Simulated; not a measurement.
**CoSn2: scans of the energy surface**

The task, for CoSn2: measure how stiffly atom 3 (Sn) is held.

Computed with an electronic-structure code (DFT PBEsol, scalar-relativistic, plane waves, PAW, unless a step's input says otherwise).

2 further runs of the same task are left out: 1 that didn't finish, 1 set aside as unsound or not needed.

## 1. The structure to begin with

The structure is tetragonal, space group I4/mcm (No. 140). The conventional cell has a = 6.280 Å, b = 6.280 Å, c = 5.398 Å, α = 90.00°, β = 90.00°, γ = 90.00°. Co (site symmetry 422) has 2 Co at 2.70 Å and 8 Sn at 2.70 Å as nearest neighbours. Sn (site symmetry m2m) has 4 Co at 2.70 Å and 3 Sn at 2.95 to 3.08 Å as nearest neighbours.

As a file:

```xyz
6
Lattice="-3.1398 3.1398 2.6988 3.1398 -3.1398 2.6988 3.1398 3.1398 -2.6988" Properties=species:S:1:pos:R:3 pbc="T T T"
Co    0.0000    0.0000    1.3494
Co    0.0000    0.0000    4.0481
Sn    1.0445    4.1843    0.0000
Sn    2.0953    1.0445    0.0000
Sn    2.0953   -1.0445    2.6988
Sn    1.0445    2.0953    2.6988
```

This cell was relaxed beforehand with the same method: volume 17.74 Å³/atom, gap on the mesh none (metal).

## 2. Zero of energy

Reference values: F = -33985.8489 eV; pressure 0.03 GPa; largest force 0.005 eV/Å; gap on the mesh none (metal). It was computed beforehand with the settings of the runs below.

## 3. The scan: moving one atom along a line

Atom 3 (Sn) is moved by x along the Cartesian unit vector (0.707, 0.707, 0.000); the cell and all other atoms stay fixed. Forces below are components along that vector, summed over the moved atoms. In a periodic cell its images move with it.

## 4. Point x = -0.200 Å

input.yaml

```yaml
crystal:
  lattice:
    - [-3.1397850718, 3.1397850718, 2.6987582994]
    - [3.1397850718, -3.1397850718, 2.6987582994]
    - [3.1397850718, 3.1397850718, -2.6987582994]
  atoms:
    - { symbol: Co, position: [0.25, 0.25, 0.0] }
    - { symbol: Co, position: [0.75, 0.75, 0.0] }
    - { symbol: Sn, position: [0.6438067668, 0.1438067668, 0.7876135335] }
    - { symbol: Sn, position: [0.1663276325, 0.3336723675, 0.5] }
    - { symbol: Sn, position: [0.3336723675, 0.8336723675, 0.1673447349] }
    - { symbol: Sn, position: [0.8336723675, 0.6663276325, 0.5] }
basis:
  ecutwfc: 420
kpoints:
  mp_grid: { grid: [12, 12, 12] }
hamiltonian:
  xc: pbesol
scf:
  occupations: { method: gaussian, width: 0.15 }
output:
  forces: true
  stress: true
  eigenvalues: true
  write_density: true
  write_potential: true
  elf: true
  volumetric_format: npy
```

On the command line:

```bash
> dft run input.yaml --threads 1 --pin off --max-ram 2560MiB --backend cpu --events-out ev --progress --plain --runs-dir out
```

What it wrote, shortened:

```text
Warning: RAYON_NUM_THREADS=1 ignored (pool sized by the plan → 1); use --threads N
[...]
Pseudopotentials: kind: paw
Pseudopotential: Co, paw, valence charge 17, recommended cutoff 420 eV (normal), Co.paw
Pseudopotential: Sn, paw, valence charge 14, recommended cutoff 420 eV (normal), Sn.paw
Functional definition: PBEsol
[...]
Crystal: 6 atoms, lattice volume = 106.420 Å³
Basis set: ecut = 420 eV, 2073 PW (Γ), exchange–correlation on 72×72×72 points (8 copies of the dense FFT grid, shifted against one another)
Bands: 54, of which v1, the nominal top of the filled ones, is band 45 counted from 1 (44 counted from 0)
Symmetry: 4 space group operations
Space group: Fmm2 (ITA 42), of the structure as read, at distance tolerance 4.7e-5 Å
k-points: 280 of 1728 (time reversal used)
[...]
SCF iter   1: F=—  HF=-33985.682429 eV  |F-HF|=—  |Δ(HF+E_count)|=         —  Δρ=8.98e-3  dr2=4.33e-2  ethr=1.77e-3  ⟨swp⟩=7.3  Hψ=61106  notcnv=0  defer=4
[...]
SCF iter   7: F=-33985.675608 eV  HF=-33985.675608 eV  |F-HF|=1.83e-8  |Δ(HF+E_count)|=   3.82e-8  Δρ=5.75e-6  dr2=2.23e-8  ethr=1.11e-10  ⟨swp⟩=13.4  Hψ=101834  notcnv=0
[...]
SCF converged after 7 iterations
Free energy (F): -33985.675608 eV
[...]
E sigma→0 (E₀):  -33985.657363 eV
Entropy (-TS):   -0.036489 eV (-6.082 meV/atom)
Fermi energy:    15.392008 eV
[...]
--- Forces (eV/Å), atoms counted from 1 ---
  atom   1  Co    -0.09408499    -0.09408499     0.00000000
  atom   2  Co    -0.09408499    -0.09408499     0.00000000
  atom   3  Sn     1.29289118     1.29289118     0.00000000
  atom   4  Sn    -0.07052326    -0.25367468     0.00000000
  atom   5  Sn    -0.78052495    -0.78052495     0.00000000
  atom   6  Sn    -0.25367468    -0.07052326     0.00000000
[...]
--- Stress (GPa, compression-positive) ---
        0.714754       0.960205       0.000000
        0.960205       0.714754       0.000000
        0.000000       0.000000      -0.264985
  P = ⅓ Tr σ = 0.3882 GPa (3.882 kbar)
--- Band table (eV; the first three rows and the last of 280) ---
[...]
```

Wall time 3 min (1 thread of Arm Neoverse V2, shared host); peak memory 1.2 GiB.

The maps below are laid out on this run's own conventional cell (a, b, c = 5.398, 8.881, 8.881 Å).

Density in a lattice plane of the grid's cell (edges 8.88 and 8.88 Å, at 0.000 of the third edge), which holds Sn.

Values in e/Å³, 12 rows by 12 columns:
```
 0.23  0.23  1.81 15.89  1.81  0.23  0.23  0.22  0.14  0.10  0.14  0.22
 0.46  0.16  0.48  1.88  0.48  0.16  0.46  1.81  0.47  0.17  0.47  1.81
 1.64  0.15  0.22  0.40  0.22  0.15  1.64 15.91  1.88  0.30  1.88 15.91
 0.46  0.18  0.81  4.74  0.81  0.18  0.46  1.81  0.47  0.18  0.47  1.81
 0.23  0.23  1.59 13.35  1.59  0.23  0.23  0.23  0.16  0.14  0.16  0.23
 0.26  0.21  0.29  0.62  0.29  0.21  0.26  0.23  0.46  1.63  0.46  0.23
 0.23  0.22  0.14  0.10  0.14  0.22  0.23  0.23  1.81 15.89  1.81  0.23
 0.46  1.81  0.47  0.17  0.47  1.81  0.46  0.16  0.48  1.88  0.48  0.16
 1.64 15.91  1.88  0.30  1.88 15.91  1.64  0.15  0.22  0.40  0.22  0.15
 0.46  1.81  0.47  0.18  0.47  1.81  0.46  0.18  0.81  4.74  0.81  0.18
 0.23  0.23  0.16  0.14  0.16  0.23  0.23  0.23  1.59 13.35  1.59  0.23
 0.26  0.23  0.46  1.63  0.46  0.23  0.26  0.21  0.29  0.62  0.29  0.21
```
Columns run along the first of these edges and rows up along the second, over one cell in 12 and 12 even steps from the bottom left corner. Atoms in the plane (fractional): Sn at (0.25, 0.61), Sn at (0.75, 0.11), Sn at (0.42, 0.25), Sn at (0.92, 0.75), Sn at (0.25, 0.92), Sn at (0.75, 0.42), Sn at (0.08, 0.25), Sn at (0.58, 0.75).

ELF in the same plane.

Ten even steps from ' ' (0.00) to '@' (0.61):
```
++++**++==      ==++**++++++++++==------==++++++
**++++++--      --++++++******++==::..::==++****
++++====++--::--++====++++++==++++++==++++++==++
====--==++**++**++==--====..  ::==**%%**==::  ..
====::--##@@@@@@##--::====      --**@@**--      
====--==++++==++++==--====..  ::==**%%**==::  ..
++++++++==..  ..==++++++++====++++++==++++++====
**++**++--      --++**++******++==::::::==++****
++++**++==::..::==++**++++++++++==------==++++++
++++++**++==++==++**++++++++++**==========**++++
++++++++==------==++++++++++**++==      ==++**++
******++==::..::==++******++++++--      --++++++
++++==++++++==++++++==++++++====++--::--++====++
==..  ::==**%%**==::  ..====--==++**++**++==--==
==      --**@@**--      ====::--##@@@@@@##--::==
==..  ::==**%%**==::  ..====--==++++==++++==--==
++====++++++==++++++====++++++++==..  ..==++++++
******++==::::::==++******++**++--      --++**++
++++++++==------==++++++++++**++==::..::==++**++
++++++**==========**++++++++++**++==++==++**++++
```
Columns run along the first of these edges and rows up along the second, over one cell in 24 and 20 even steps from the bottom left corner. Atoms in the plane (fractional): Sn at (0.25, 0.61), Sn at (0.75, 0.11), Sn at (0.42, 0.25), Sn at (0.92, 0.75), Sn at (0.25, 0.92), Sn at (0.75, 0.42), Sn at (0.08, 0.25), Sn at (0.58, 0.75).

Both are smooth fields of the valence electrons: close to the nuclei they are not physical.

The highest ELF values outside the cores: 0.61 on the Sn–Sn line, 1.5 Å from Sn.

## 5. x = 0.160 Å

input.yaml: that of step 4 with these lines changed.

```diff
@@ -8,3 +8,3 @@
     - { symbol: Co, position: [0.75, 0.75, 0.0] }
-    - { symbol: Sn, position: [0.6438067668, 0.1438067668, 0.7876135335] }
+    - { symbol: Sn, position: [0.6843443251, 0.1843443251, 0.8686886503] }
     - { symbol: Sn, position: [0.1663276325, 0.3336723675, 0.5] }
@@ -24,5 +24 @@
   eigenvalues: true
-  write_density: true
-  write_potential: true
-  elf: true
-  volumetric_format: npy
```

On the command line:

```bash
> dft run input.yaml --threads 1 --pin off --max-ram 2560MiB --backend cpu --events-out ev --progress --plain --runs-dir out
```

What it wrote, shortened:

```text
Warning: RAYON_NUM_THREADS=1 ignored (pool sized by the plan → 1); use --threads N
[...]
[... 4 set-up lines as earlier in the session ...]
[...]
Crystal: 6 atoms, lattice volume = 106.420 Å³
Basis set: ecut = 420 eV, 2073 PW (Γ), exchange–correlation on 72×72×72 points (8 copies of the dense FFT grid, shifted against one another)
Bands: 54, of which v1, the nominal top of the filled ones, is band 45 counted from 1 (44 counted from 0)
[... 2 set-up lines as earlier in the session ...]
k-points: 280 of 1728 (time reversal used)
[...]
SCF iter   1: F=—  HF=-33985.766235 eV  |F-HF|=—  |Δ(HF+E_count)|=         —  Δρ=9.72e-3  dr2=5.01e-2  ethr=1.77e-3  ⟨swp⟩=7.4  Hψ=61067  notcnv=0  defer=4
[...]
SCF iter   7: F=-33985.757694 eV  HF=-33985.757694 eV  |F-HF|=2.16e-8  |Δ(HF+E_count)|=   2.98e-8  Δρ=7.25e-6  dr2=3.53e-8  ethr=1.11e-10  ⟨swp⟩=9.1  Hψ=65978  notcnv=0
[...]
SCF converged after 7 iterations
Free energy (F): -33985.757694 eV
[...]
E sigma→0 (E₀):  -33985.739606 eV
Entropy (-TS):   -0.036177 eV (-6.030 meV/atom)
Fermi energy:    15.416775 eV
[...]
--- Forces (eV/Å), atoms counted from 1 ---
  atom   1  Co     0.04123304     0.04123304     0.00000000
  atom   2  Co     0.04123304     0.04123304     0.00000000
  atom   3  Sn    -0.78168134    -0.78168134     0.00000000
  atom   4  Sn     0.06433350     0.28225813     0.00000000
  atom   5  Sn     0.35262176     0.35262176     0.00000000
  atom   6  Sn     0.28225813     0.06433350     0.00000000
[...]
--- Stress (GPa, compression-positive) ---
        0.328359      -0.286360       0.000000
       -0.286360       0.328359       0.000000
        0.000000       0.000000       1.233826
  P = ⅓ Tr σ = 0.6302 GPa (6.302 kbar)
--- Band table (eV; the first three rows and the last of 280) ---
[...]
```

Run time: 2.2 min. Hardware: 1 thread of Arm Neoverse V2, shared host; peak memory 1.2 GiB.

## 6. x = -0.120 Å

input.yaml: that of step 5 with these lines changed.

```diff
@@ -8,3 +8,3 @@
     - { symbol: Co, position: [0.75, 0.75, 0.0] }
-    - { symbol: Sn, position: [0.6843443251, 0.1843443251, 0.8686886503] }
+    - { symbol: Sn, position: [0.6528151131, 0.1528151131, 0.8056302261] }
     - { symbol: Sn, position: [0.1663276325, 0.3336723675, 0.5] }
```

On the command line:

```bash
> dft run input.yaml --threads 1 --pin off --max-ram 2560MiB --backend cpu --events-out ev --progress --plain --runs-dir out
```

What it wrote, shortened:

```text
Warning: RAYON_NUM_THREADS=1 ignored (pool sized by the plan → 1); use --threads N
[...]
[... 4 set-up lines as earlier in the session ...]
[...]
Crystal: 6 atoms, lattice volume = 106.420 Å³
Basis set: ecut = 420 eV, 2073 PW (Γ), exchange–correlation on 72×72×72 points (8 copies of the dense FFT grid, shifted against one another)
Bands: 54, of which v1, the nominal top of the filled ones, is band 45 counted from 1 (44 counted from 0)
[... 2 set-up lines as earlier in the session ...]
k-points: 280 of 1728 (time reversal used)
[...]
SCF iter   1: F=—  HF=-33985.795837 eV  |F-HF|=—  |Δ(HF+E_count)|=         —  Δρ=8.93e-3  dr2=4.21e-2  ethr=1.77e-3  ⟨swp⟩=7.3  Hψ=60972  notcnv=0  defer=6
[...]
SCF iter   7: F=-33985.789005 eV  HF=-33985.789005 eV  |F-HF|=1.39e-8  |Δ(HF+E_count)|=   3.13e-8  Δρ=4.53e-6  dr2=1.70e-8  ethr=1.11e-10  ⟨swp⟩=9.1  Hψ=65243  notcnv=0
[...]
SCF converged after 7 iterations
Free energy (F): -33985.789005 eV
[...]
E sigma→0 (E₀):  -33985.770705 eV
Entropy (-TS):   -0.036599 eV (-6.100 meV/atom)
Fermi energy:    15.396164 eV
[...]
--- Forces (eV/Å), atoms counted from 1 ---
  atom   1  Co    -0.05247626    -0.05247626     0.00000000
  atom   2  Co    -0.05247626    -0.05247626     0.00000000
  atom   3  Sn     0.72509316     0.72509316     0.00000000
  atom   4  Sn    -0.04682519    -0.16048014     0.00000000
  atom   5  Sn    -0.41283627    -0.41283627     0.00000000
  atom   6  Sn    -0.16048014    -0.04682519     0.00000000
[...]
--- Stress (GPa, compression-positive) ---
        0.202227       0.472900       0.000000
        0.472900       0.202227       0.000000
        0.000000       0.000000      -0.169138
  P = ⅓ Tr σ = 0.0784 GPa (0.784 kbar)
--- Band table (eV; the first three rows and the last of 280) ---
[...]
```

It took 2.2 min on 1 thread of Arm Neoverse V2, shared host; peak memory 1.2 GiB.

## 7. Results of the scan

The scan, with free energies counted from the undisturbed cell:

| x (Å) | ΔE (meV/cell) | force on the moved atoms (eV/Å) | pressure (GPa) |
| --- | --- | --- | --- |
| -0.200 | 173.3 | 1.828 | 0.4 |
| -0.120 | 59.9 | 1.025 | 0.1 |
| 0.000 | 0.0 | 0.005 | 0.0 |
| 0.160 | 91.2 | -1.105 | 0.6 |

## 8. Setting up a one-atom displacement scan

Atom 3 (Sn) is moved by x along the Cartesian unit vector (1.000, 0.000, 0.000); the cell and all other atoms stay fixed. Forces below are components along that vector, summed over the moved atoms. In a periodic cell its images move with it.

## 9. x = -0.600 Å

input.yaml: that of step 6 with these lines changed.

```diff
@@ -8,3 +8,3 @@
     - { symbol: Co, position: [0.75, 0.75, 0.0] }
-    - { symbol: Sn, position: [0.6528151131, 0.1528151131, 0.8056302261] }
+    - { symbol: Sn, position: [0.6663276325, 0.0707796911, 0.7371073237] }
     - { symbol: Sn, position: [0.1663276325, 0.3336723675, 0.5] }
@@ -24 +24,5 @@
   eigenvalues: true
+  write_density: true
+  write_potential: true
+  elf: true
+  volumetric_format: npy
```

On the command line:

```bash
> dft run input.yaml --threads 1 --pin off --max-ram 2560MiB --backend cpu --events-out ev --progress --plain --runs-dir out
```

What it wrote, shortened:

```text
Warning: RAYON_NUM_THREADS=1 ignored (pool sized by the plan → 1); use --threads N
[...]
[... 4 set-up lines as earlier in the session ...]
[...]
Crystal: 6 atoms, lattice volume = 106.420 Å³
Basis set: ecut = 420 eV, 2073 PW (Γ), exchange–correlation on 72×72×72 points (8 copies of the dense FFT grid, shifted against one another)
Bands: 54, of which v1, the nominal top of the filled ones, is band 45 counted from 1 (44 counted from 0)
Symmetry: 2 space group operations
Space group: Cm (ITA 8), of the structure as read, at distance tolerance 4.7e-5 Å
k-points: 476 of 1728 (time reversal used)
[...]
SCF iter   1: F=—  HF=-33984.489810 eV  |F-HF|=—  |Δ(HF+E_count)|=         —  Δρ=1.18e-2  dr2=8.54e-2  ethr=1.77e-3  ⟨swp⟩=7.4  Hψ=106274  notcnv=0  defer=7
[...]
SCF iter   7: F=-33984.479119 eV  HF=-33984.479119 eV  |F-HF|=4.42e-8  |Δ(HF+E_count)|=   1.44e-7  Δρ=7.09e-6  dr2=5.04e-8  ethr=1.11e-10  ⟨swp⟩=13.8  Hψ=184563  notcnv=0
[...]
SCF converged after 7 iterations
Free energy (F): -33984.479119 eV
[...]
E sigma→0 (E₀):  -33984.461599 eV
Entropy (-TS):   -0.035041 eV (-5.840 meV/atom)
Fermi energy:    15.369164 eV
[...]
--- Forces (eV/Å), atoms counted from 1 ---
  atom   1  Co    -0.29757840     0.31596273     0.25943554
  atom   2  Co    -0.29757840     0.31596273    -0.25943554
  atom   3  Sn     4.80382245     1.15803428     0.00000000
  atom   4  Sn    -0.43762545     0.03299417     0.00000000
  atom   5  Sn    -1.75138118    -2.45902773     0.00000000
  atom   6  Sn    -2.01959264     0.63605872     0.00000000
[...]
--- Stress (GPa, compression-positive) ---
        7.863841       0.261341       0.000000
        0.261344       6.509693       0.000000
        0.000000       0.000000       2.630863
  P = ⅓ Tr σ = 5.6681 GPa (56.681 kbar)
--- Band table (eV; the first three rows and the last of 476) ---
[...]
```

Wall time 5.3 min (1 thread of Arm Neoverse V2, shared host); peak memory 1.8 GiB.

Axes a, b and c in the maps are those of this run's conventional cell (a, b, c = 8.881, 5.398, 6.280 Å).

Density in a lattice plane of the grid's cell (edges 8.88 and 6.28 Å, at 0.000 of the third edge), which holds Sn.

Values in e/Å³, 8 rows by 12 columns:
```
 0.22  0.72 11.50  3.54  0.29  0.23  0.22  0.18  0.24  0.33  0.34  0.27
 0.31  4.85  4.86  0.31  0.20  0.35  0.32  0.22  0.64  2.16  0.50  0.17
 0.40  0.67  0.22  0.18  1.37  3.52  0.50  1.02 13.58  2.91  0.19  0.12
 0.29  0.18  0.14  1.63 15.89  1.90  0.52  4.68  3.36  0.21  0.07  0.16
 0.41  0.15  0.41  3.54  1.41  0.27  0.38  0.48  0.17  0.08  0.20  0.67
 0.31  0.20  0.36  0.31  0.14  0.12  0.15  0.14  0.12  0.30  4.84  4.85
 0.22  0.23  0.20  0.18  0.18  0.15  0.17  0.19  0.29  3.53 11.53  0.72
 0.27  0.23  0.46  1.64  0.46  0.22  0.26  0.23  0.47  1.65  0.50  0.25
```
Columns run along the first of these edges and rows up along the second, over one cell in 12 and 8 even steps from the bottom left corner. Atoms in the plane (fractional): Sn at (0.67, 0.60), Sn at (0.17, 0.83), Sn at (0.33, 0.50), Sn at (0.83, 0.17).

ELF in the same plane.

Values, 8 rows by 12 columns:
```
0.34 0.31 0.00 0.12 0.39 0.32 0.34 0.29 0.24 0.33 0.37 0.36
0.32 0.08 0.08 0.30 0.36 0.34 0.29 0.32 0.31 0.20 0.32 0.31
0.33 0.32 0.29 0.25 0.26 0.13 0.36 0.32 0.00 0.16 0.27 0.19
0.60 0.38 0.17 0.26 0.00 0.22 0.49 0.09 0.14 0.27 0.07 0.39
0.33 0.23 0.30 0.12 0.28 0.47 0.35 0.31 0.32 0.13 0.33 0.33
0.31 0.36 0.36 0.31 0.20 0.19 0.33 0.34 0.28 0.34 0.08 0.08
0.32 0.33 0.34 0.25 0.22 0.32 0.31 0.31 0.42 0.12 0.00 0.30
0.33 0.36 0.30 0.26 0.30 0.38 0.33 0.37 0.30 0.25 0.29 0.35
```
Columns run along the first of these edges and rows up along the second, over one cell in 12 and 8 even steps from the bottom left corner. Atoms in the plane (fractional): Sn at (0.67, 0.60), Sn at (0.17, 0.83), Sn at (0.33, 0.50), Sn at (0.83, 0.17).

Both are smooth fields of the valence electrons: close to the nuclei they are not physical.

Maxima of ELF outside the ion cores: 0.60 on the Sn–Sn line, 1.5 Å from Sn; 0.57 between the atoms, 1.4 Å from Sn.

(Part 1 of 2 ends here.)
